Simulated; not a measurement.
# GdN: a trial structure relaxed, part 4 of 4

The task: take a trial cell of GdN to zero force and stress.

DFT PBE, scalar-relativistic, plane waves, PAW.

## 6. A run with other settings

Input file input.yaml:

```yaml
crystal:
  lattice:
    - [3.0331773958, 0.0, 0.0]
    - [0.0, 3.0331773958, 0.0]
    - [0.0, 0.0, 3.0331773958]
  atoms:
    - { symbol: Gd, position: [0.0, 0.0, 0.0], spin: 7.55 }
    - { symbol: "N", position: [0.5, 0.5, 0.5] }
basis:
  ecutwfc: 420
kpoints:
  mp_grid: { grid: [18, 18, 18] }
hamiltonian:
  xc: pbe
scf:
  occupations: { method: fermi_dirac, width: 0.3 }
  n_extra_bands: 0
  max_iter: 60
output:
  forces: true
  eigenvalues: true
  stress: true
magnetization:
  spin_polarized: true
```

Command:

```
$ dft run input.yaml --threads 1 --pin off --max-ram 2560MiB --backend cpu --events-out ev --progress --plain --runs-dir out
```

The log of the run:

```text
Error: inconsistent input (scf.n_extra_bands): n_bands = 12 cannot host the net starting moment |Σ_I m_I| = 7.5500 μB: with N_el = 23 the majority spin channel must hold (N_el + |M|)/2 = 15.2750 electrons at no more than one per band — at least 16 bands (12 bands cap the reachable moment at 2·n_bands − N_el = 1.0000 μB); raise scf.n_extra_bands until at least 16 bands are solved (omitted, it auto-derives to 21)
```

It took 0.18 s on 1 thread of AMD EPYC (Zen 3), shared host; peak memory 0.084 GiB.

## 7. Reading the log

The run ended at the input check. The line that matters: «inconsistent input (scf.n_extra_bands): n_bands = 12 cannot host the net starting moment |Σ_I m_I| = 7.5500 μB: with N_el = 23 the majority spin channel must hold (N_el + |M|)/2 = 15.2750 electrons at no more than one per band ...»

The suspect setting: scf.n_extra_bands is 0. 

Remedy: delete scf.n_extra_bands (the default then holds).

## 8. Outcome

The summary covers parts 1 to 4. Changes of volume or cell count from the first structure of part 1.

| quantity | value |
| --- | --- |
| symmetry at the end (tolerance 0.05 Å) | space group Pm-3m (No. 221) |
| conventional cell | a = 3.033 Å, b = 3.033 Å, c = 3.033 Å, α = 90.00°, β = 90.00°, γ = 90.00° |
| volume | 13.95 Å³/atom |
| energy over the elements (uncorrected; H, N, O, F and Cl as molecules) | -0.74 eV/atom |
| gap on the mesh | none (metal) |
| total moment | 7.00 μB/cell |

The symmetry goes from space group P4/mmm (No. 123) to space group Pm-3m (No. 221), and the volume per atom shrinks by 30.3 % from the first guess. A negative formation energy is needed for stability but isn't enough; other structures and compounds were not set against it here. No finished test with a distortion of lower symmetry is shown, so the end may be a saddle point. Spin-orbit coupling is left out for Gd. The open f shell has no Hubbard U here, which places its levels poorly. Other magnetic orders were not searched.
